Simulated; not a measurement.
# AsH2+ (triplet): correlated methods under varied settings at distance As1–H2 = 2.049 Å

Aim: run AsH2+ (triplet) at one geometry under a spread of methods and options, and see what each costs and gives.

The runs use an electronic-structure code, Gaussian basis; the settings change from run to run.

14 further runs of the same task are left out: 12 that didn't finish, 2 set aside as unsound or not needed.

### 1 The system

The geometry derives from a PBE0/def2-TZVP stationary point (not a proven minimum). One bond is set to the value named and the two fragments are kept rigid. No spin-orbit coupling is included. The filled d shell of As may be among the frozen orbitals whatever the setting's name suggests; the logs give the count.

3 atoms, charge 1, spin multiplicity 3.

Atoms are counted from 1 here; the program's logs count them from 0.

Bond lengths: As1–H3 1.511 Å.

Geometry (Å):

```xyz
3

As    0.0000   -0.0225    0.0062
H     0.0000    0.9657   -1.7888
H     0.0000    0.7064    1.3302
```

### 2 CCSDT on UHF/cc-pVDZ

The input, in.yaml:

```yaml
crystal:
  periodic: [false, false, false]
  atoms:
    - {symbol: As, position_ang: [0.000000, -0.022495, 0.006170]}
    - {symbol: H, position_ang: [0.000000, 0.965674, -1.788802]}
    - {symbol: H, position_ang: [0.000000, 0.706400, 1.330181]}
basis:
  gaussian: {orbitals: cc-pVDZ, point_charges: [{charge: -0.50, position_ang: [2.878, -0.244, 0.789]}]}
total_charge: 1
magnetization: {spin_polarized: true, initial_magnetization: 2}
correlation: {method: ccsdt, electrons: outside_noble_gas, diis_vectors: 4}
scf: {omitted_lower_state_checks: [cluster_reference]}
output: {forces: true}
```

On the command line:

```
$ dft run in.yaml --threads 1 --pin off --events-out ev --progress --plain --max-ram 2393MiB
```

Output:

```text
Functional definition: HF
  name "HF"
  cite "Fock, Z. Phys. 61, 126 (1930) doi:10.1007/BF01340294"
  parent pbe
  exchange = exact_x
  correlation = 0
these checks for a lower state are left out or cut short: cluster_reference
696 factors; integrals over basis functions are off by at most 1.9e-7 eV
mean field evaluation 1: about -60816.9241 eV, gradient 6.4e0 eV
mean field evaluation 2: about -60816.9334 eV, gradient 6.4e0 eV
mean field evaluation 4: about -60817.4771 eV, gradient 1.3e0 eV
mean field evaluation 8: about -60817.6060 eV, gradient 3.5e-1 eV
mean field -60817.61691438 eV, -2235.0061979420 hartree, gradient 2.8e-6 eV, S^2 2.107129; 0 other end points of the search recorded, 0 dependent functions left out
14 core orbitals not correlated: weight in the atoms' cores, before any rotation towards them, 1.000 or more for the frozen orbitals, at most 0.000 for the correlated occupied ones
reference -60817.61691438 eV, -2235.0061979420 hartree; 4, 2 occupied and 19, 21 virtual orbitals, 696 factors
second order -1.90226068 eV of doubles, -0.00000000 eV of singles
cycle   1  -2.33308981 eV  change   -4.3e-1 eV  update   6.8e-2
cycle   2  -2.65590037 eV  change   -3.2e-1 eV  update   4.2e-2
cycle   3  -2.73795773 eV  change   -8.2e-2 eV  update   2.5e-2
cycle   4  -2.78574526 eV  change   -4.8e-2 eV  update   1.6e-2
cycle   5  -2.80321407 eV  change   -1.7e-2 eV  update   9.2e-3
cycle   6  -2.81034656 eV  change   -7.1e-3 eV  update   4.4e-3
cycle   7  -2.81495719 eV  change   -4.6e-3 eV  update   2.5e-3
cycle   8  -2.81497263 eV  change   -1.5e-5 eV  update   1.2e-3
cycle   9  -2.81479242 eV  change    1.8e-4 eV  update   6.3e-4
cycle  10  -2.81458098 eV  change    2.1e-4 eV  update   3.2e-4
cycle  11  -2.81447177 eV  change    1.1e-4 eV  update   1.8e-4
cycle  12  -2.81435928 eV  change    1.1e-4 eV  update   1.1e-4
cycle  13  -2.81426553 eV  change    9.4e-5 eV  update   6.6e-5
cycle  14  -2.81419749 eV  change    6.8e-5 eV  update   3.7e-5
cycle  15  -2.81414904 eV  change    4.8e-5 eV  update   2.2e-5
cycle  16  -2.81412680 eV  change    2.2e-5 eV  update   1.1e-5
cycle  17  -2.81412121 eV  change    5.6e-6 eV  update   5.7e-6
cycle  18  -2.81411940 eV  change    1.8e-6 eV  update   3.4e-6
cycle  19  -2.81411928 eV  change    1.1e-7 eV  update   2.1e-6
cycle  20  -2.81411888 eV  change    4.0e-7 eV  update   1.3e-6
cycle  21  -2.81411870 eV  change    1.9e-7 eV  update   8.9e-7
cycle  22  -2.81411823 eV  change    4.7e-7 eV  update   5.6e-7
cycle  23  -2.81411810 eV  change    1.3e-7 eV  update   3.3e-7
the calculation of the forces begins
mean field evaluation 16: about -60817.6050 eV, gradient 6.1e-2 eV
Total energy: -60820.43103247 eV, -2235.1096148746 hartree
Atom 0 at     0.000000    -0.022495     0.006170 Å, force     0.646405     0.935755    -2.381909 eV/Å
Atom 1 at     0.000000     0.965674    -1.788802 Å, force    -0.001433    -1.213671     2.382911 eV/Å
Atom 2 at     0.000000     0.706400     1.330181 Å, force     0.082406     0.201556     0.158044 eV/Å
Dipole moment:     0.099949     0.169260    -0.043246 e Å
Checks for a lower state left out: cluster_reference
```

Run time: 16 s. Hardware: 1 thread of Intel Xeon at 2.50GHz, shared host.

From the report: ⟨S²⟩ of the determinant 2.107 (pure triplet: 2.00); correlation -2.8141 eV; T1 0.057; largest double amplitude 0.11.

### 3 CASCI(4,5)/cc-pVDZ

The input, in.yaml:

```yaml
crystal:
  periodic: [false, false, false]
  atoms:
    - {symbol: As, position_ang: [0.000000, -0.022495, 0.006170]}
    - {symbol: H, position_ang: [0.000000, 0.965674, -1.788802]}
    - {symbol: H, position_ang: [0.000000, 0.706400, 1.330181]}
basis:
  gaussian: {orbitals: cc-pVDZ}
total_charge: 1
magnetization: {spin_polarized: false, initial_magnetization: 2}
correlation: {active_space: {window: {electrons: 4, orbitals: 5}, fixed_orbitals: true, states: [{multiplicity: 3, weights: [1, 1, 0.5]}]}}
output: {forces: true}
```

Same command.

Output:

```text
Functional definition: HF
  name "HF"
  cite "Fock, Z. Phys. 61, 126 (1930) doi:10.1007/BF01340294"
  parent pbe
  exchange = exact_x
  correlation = 0
696 factors; integrals over basis functions are off by at most 1.9e-7 eV
mean field evaluation 1: about -60814.6111 eV, gradient 7.2e0 eV
mean field evaluation 2: about -60814.6193 eV, gradient 7.2e0 eV
mean field evaluation 4: about -60815.0336 eV, gradient 7.9e-1 eV
mean field evaluation 8: about -60815.0477 eV, gradient 4.4e-2 eV
mean field -60815.04784683 eV, -2234.9117864510 hartree, gradient 5.3e-6 eV, S^2 2.000000; 0 other end points of the search recorded, 0 dependent functions left out
reference -60815.04784683 eV, -2234.9117864510 hartree; 18, 16 occupied and 19, 21 virtual orbitals, 696 factors
state -60815.57584852 eV, -2234.9311901552 hartree
state -60812.49963162 eV, -2234.8181412692 hartree
state -60812.31218459 eV, -2234.8112527180 hartree
the calculation of the forces begins
Total energy: -60813.69262897 eV, -2234.8619831133 hartree
Atom 0 at     0.000000    -0.022495     0.006170 Å, force     0.000000    -0.468056     0.509227 eV/Å
Atom 1 at     0.000000     0.965674    -1.788802 Å, force    -0.000000     0.378675    -0.733578 eV/Å
Atom 2 at     0.000000     0.706400     1.330181 Å, force    -0.000000     0.089380     0.224350 eV/Å
Dipole moment:     0.000000     0.157094     0.016762 e Å
```

Run time: 3.2 s. Hardware: 1 thread of Intel Xeon at 2.50GHz, shared host.

From the report: 48 determinants; active occupations (of the averaged states) 1.78, 1.12, 0.61, 0.47, 0.01.

### 4 MP2 on ROHF/aug-cc-pVDZ

The input, in.yaml:

```yaml
crystal:
  periodic: [false, false, false]
  atoms:
    - {symbol: As, position_ang: [0.000000, -0.022495, 0.006170]}
    - {symbol: H, position_ang: [0.000000, 0.965674, -1.788802]}
    - {symbol: H, position_ang: [0.000000, 0.706400, 1.330181]}
basis:
  gaussian: {orbitals: aug-cc-pVDZ}
total_charge: 1
magnetization: {spin_polarized: false, initial_magnetization: 2}
correlation: {method: mp2, electrons: valence}
scf: {lower_state_search: light}
```

Same command.

Output:

```text
Functional definition: HF
  name "HF"
  cite "Fock, Z. Phys. 61, 126 (1930) doi:10.1007/BF01340294"
  parent pbe
  exchange = exact_x
  correlation = 0
592 factors; integrals over basis functions are off by at most 1.0e-3 eV
mean field evaluation 1: about -60814.6029 eV, gradient 7.8e0 eV
mean field evaluation 2: about -60814.6027 eV, gradient 7.8e0 eV
mean field evaluation 4: about -60815.0999 eV, gradient 9.0e-1 eV
mean field evaluation 8: about -60815.1167 eV, gradient 4.8e-2 eV
mean field -60815.11680235 eV, -2234.9143205196 hartree, gradient 2.9e-6 eV, S^2 2.000000; 0 other end points of the search recorded, 0 dependent functions left out
mean field evaluation 16: about -60815.1668 eV, gradient 2.7e0 eV
9 core orbitals not correlated: weight in the atoms' cores, before any rotation towards them, 1.000 or more for the frozen orbitals, at most 0.000 for the correlated occupied ones
reference -60815.11680235 eV, -2234.9143205196 hartree; 9, 7 occupied and 36, 38 virtual orbitals, 592 factors
second order -2.79142757 eV of doubles, -0.07731413 eV of singles
Total energy: -60817.98554404 eV, -2235.0197448324 hartree
```

It took 2.9 s on 1 thread of Intel Xeon at 2.50GHz, shared host.

### 5 CCSD(T) on UHF/cc-pVDZ

The input, in.yaml:

```yaml
crystal:
  periodic: [false, false, false]
  atoms:
    - {symbol: As, position_ang: [0.000000, -0.022495, 0.006170]}
    - {symbol: H, position_ang: [0.000000, 0.965674, -1.788802]}
    - {symbol: H, position_ang: [0.000000, 0.706400, 1.330181]}
basis:
  gaussian: {orbitals: cc-pVDZ}
total_charge: 1
magnetization: {spin_polarized: true, initial_magnetization: 2}
correlation: {method: ccsd_t, electrons: outside_noble_gas}
accuracy: high
scf: {lower_state_search: off}
output: {forces: true}
```

Same command.

Output:

```text
Functional definition: HF
  name "HF"
  cite "Fock, Z. Phys. 61, 126 (1930) doi:10.1007/BF01340294"
  parent pbe
  exchange = exact_x
  correlation = 0
these checks for a lower state are left out or cut short: starts, cluster_reference, orbital_swaps, neighbouring_geometries, increment
704 factors; integrals over basis functions are off by at most 4.5e-9 eV
mean field evaluation 1: about -60814.6324 eV, gradient 6.5e0 eV
mean field evaluation 2: about -60814.6415 eV, gradient 6.5e0 eV
mean field evaluation 4: about -60815.2004 eV, gradient 1.3e0 eV
mean field evaluation 8: about -60815.3174 eV, gradient 3.4e-1 eV
mean field evaluation 16: about -60815.3287 eV, gradient 4.7e-8 eV
mean field -60815.32867996 eV, -2234.9221068782 hartree, gradient 4.7e-8 eV, S^2 2.101123; 0 other end points of the search recorded, 0 dependent functions left out
14 core orbitals not correlated: weight in the atoms' cores, before any rotation towards them, 1.000 or more for the frozen orbitals, at most 0.000 for the correlated occupied ones
reference -60815.32867996 eV, -2234.9221068782 hartree; 4, 2 occupied and 19, 21 virtual orbitals, 704 factors
second order -1.91774321 eV of doubles, -0.00000000 eV of singles
cycle   1  -2.34773607 eV  change   -4.3e-1 eV  update   6.5e-2
cycle   2  -2.60087177 eV  change   -2.5e-1 eV  update   3.9e-2
cycle   3  -2.66662783 eV  change   -6.6e-2 eV  update   2.2e-2
cycle   4  -2.69634514 eV  change   -3.0e-2 eV  update   1.2e-2
cycle   5  -2.70502917 eV  change   -8.7e-3 eV  update   6.1e-3
cycle   6  -2.70679862 eV  change   -1.8e-3 eV  update   3.2e-3
cycle   7  -2.70961837 eV  change   -2.8e-3 eV  update   1.5e-3
cycle   8  -2.70937651 eV  change    2.4e-4 eV  update   6.6e-4
cycle   9  -2.70908476 eV  change    2.9e-4 eV  update   3.0e-4
cycle  10  -2.70936519 eV  change   -2.8e-4 eV  update   1.3e-4
cycle  11  -2.70935495 eV  change    1.0e-5 eV  update   6.1e-5
cycle  12  -2.70932501 eV  change    3.0e-5 eV  update   2.4e-5
cycle  13  -2.70930872 eV  change    1.6e-5 eV  update   8.7e-6
cycle  14  -2.70931766 eV  change   -8.9e-6 eV  update   3.3e-6
cycle  15  -2.70931815 eV  change   -4.9e-7 eV  update   1.3e-6
cycle  16  -2.70931752 eV  change    6.3e-7 eV  update   6.0e-7
cycle  17  -2.70931710 eV  change    4.2e-7 eV  update   2.6e-7
cycle  18  -2.70931701 eV  change    9.2e-8 eV  update   1.1e-7
cycle  19  -2.70931714 eV  change   -1.2e-7 eV  update   5.2e-8
cycle  20  -2.70931718 eV  change   -4.9e-8 eV  update   2.8e-8
cycle  21  -2.70931711 eV  change    7.1e-8 eV  update   7.7e-8
cycle  22  -2.70931708 eV  change    3.9e-8 eV  update   3.0e-8
cycle  23  -2.70931707 eV  change    1.2e-9 eV  update   1.1e-8
cycle  24  -2.70931707 eV  change    3.4e-9 eV  update   5.0e-9
cycle  25  -2.70931707 eV  change    3.0e-9 eV  update   2.2e-9
cycle  26  -2.70931707 eV  change    1.8e-9 eV  update   1.0e-9
cycle  27  -2.70931707 eV  change  -2.3e-10 eV  update  5.0e-10
perturbative correction -0.07427002 eV, -0.0027293730 hartree
the calculation of the forces begins
Total energy: -60818.11226705 eV, -2235.0244018169 hartree
Atom 0 at     0.000000    -0.022495     0.006170 Å, force     0.000000     0.997172    -2.582532 eV/Å
Atom 1 at     0.000000     0.965674    -1.788802 Å, force    -0.000000    -1.225461     2.389481 eV/Å
Atom 2 at     0.000000     0.706400     1.330181 Å, force     0.000000     0.228289     0.193051 eV/Å
Dipole moment:    -0.000000     0.211002    -0.121838 e Å
Checks for a lower state left out: starts, cluster_reference, orbital_swaps, neighbouring_geometries, increment
```

It took 6.5 s on 1 thread of Intel Xeon at 2.50GHz, shared host.

From the report: ⟨S²⟩ of the determinant 2.101 (pure triplet: 2.00); correlation -2.7836 eV; T1 0.051; largest double amplitude 0.10.

### 6 NEVPT2(2,10)/aug-cc-pVDZ

The input, in.yaml:

```yaml
crystal:
  periodic: [false, false, false]
  atoms:
    - {symbol: As, position_ang: [0.000000, -0.022495, 0.006170]}
    - {symbol: H, position_ang: [0.000000, 0.965674, -1.788802]}
    - {symbol: H, position_ang: [0.000000, 0.706400, 1.330181]}
basis:
  gaussian: {orbitals: aug-cc-pVDZ}
total_charge: 1
magnetization: {spin_polarized: false, initial_magnetization: 2}
correlation: {method: sc_nevpt2, electrons: outside_noble_gas, active_space: {window: {electrons: 2, orbitals: 10}, states: [{multiplicity: 3, weights: [1, 1, 1]}]}}
scf: {lower_state_search: light}
```

Launched as before.

Output:

```text
Functional definition: HF
  name "HF"
  cite "Fock, Z. Phys. 61, 126 (1930) doi:10.1007/BF01340294"
  parent pbe
  exchange = exact_x
  correlation = 0
933 factors; integrals over basis functions are off by at most 2.2e-7 eV
mean field evaluation 1: about -60814.6028 eV, gradient 7.8e0 eV
mean field evaluation 2: about -60814.6027 eV, gradient 7.8e0 eV
mean field evaluation 4: about -60815.0998 eV, gradient 9.0e-1 eV
mean field evaluation 8: about -60815.1167 eV, gradient 4.8e-2 eV
mean field -60815.11682779 eV, -2234.9143214545 hartree, gradient 2.9e-6 eV, S^2 2.000000; 0 other end points of the search recorded, 0 dependent functions left out
reference -60815.11682779 eV, -2234.9143214545 hartree; 18, 16 occupied and 36, 38 virtual orbitals, 933 factors
state -60815.05209228 eV, -2234.9119424685 hartree
state -60812.79905538 eV, -2234.8291448895 hartree
state -60810.15719676 eV, -2234.7320583761 hartree
state -60815.05209228 eV, -2234.9119424685 hartree; corrected -60817.36544305 eV, -2234.9969565412 hartree
state -60812.79905538 eV, -2234.8291448895 hartree; corrected -60815.05407490 eV, -2234.9120153285 hartree
state -60810.15719676 eV, -2234.7320583761 hartree; corrected -60812.74715266 eV, -2234.8272374996 hartree
Total energy: -60815.05555687 eV, -2234.9120697898 hartree
```

Run time: 20 s. Hardware: 1 thread of Intel Xeon at 2.50GHz, shared host.

From the report: 48 determinants; active occupations (of the averaged states) 0.67, 0.66, 0.66, 0.00, 0.00, 0.00, 0.00, 0.00, 0.00, 0.00.

### 7 All runs side by side

Where basis and cores are those of an earlier FCI/cc-pVDZ run (-60818.1396 eV), and the state is the same kind, the miss against it is given.

| level | correlated | functions | energy (eV) | from FCI (meV) | time |
| --- | --- | --- | --- | --- | --- |
| CCSDT on UHF/cc-pVDZ (beside a point charge) | outside noble gas | 37 | -60820.4310 |  | 16 s |
| CASCI(4,5)/cc-pVDZ (mean of several states) |  | 37 | -60813.6926 |  | 3.2 s |
| MP2 on ROHF/aug-cc-pVDZ | valence | 54 | -60817.9855 |  | 2.9 s |
| CCSD(T) on UHF/cc-pVDZ | outside noble gas | 37 | -60818.1123 | 27.4 | 6.5 s |
| NEVPT2(2,10)/aug-cc-pVDZ (mean of several states) | outside noble gas | 54 | -60815.0556 |  | 20 s |

### 8 Results

```
quantity                                                    value
    runs                                                        5
quickest                           MP2 on ROHF/aug-cc-pVDZ, 2.9 s
 slowest  NEVPT2(2,10)/aug-cc-pVDZ (mean of several states), 20 s
```

In words: Total energies in different bases, with other cores or another treatment of relativity can't be set against each other. NEVPT2(2,10)/aug-cc-pVDZ (mean of several states) took 7 times as long as MP2 on ROHF/aug-cc-pVDZ; the jobs differ in more than the method.
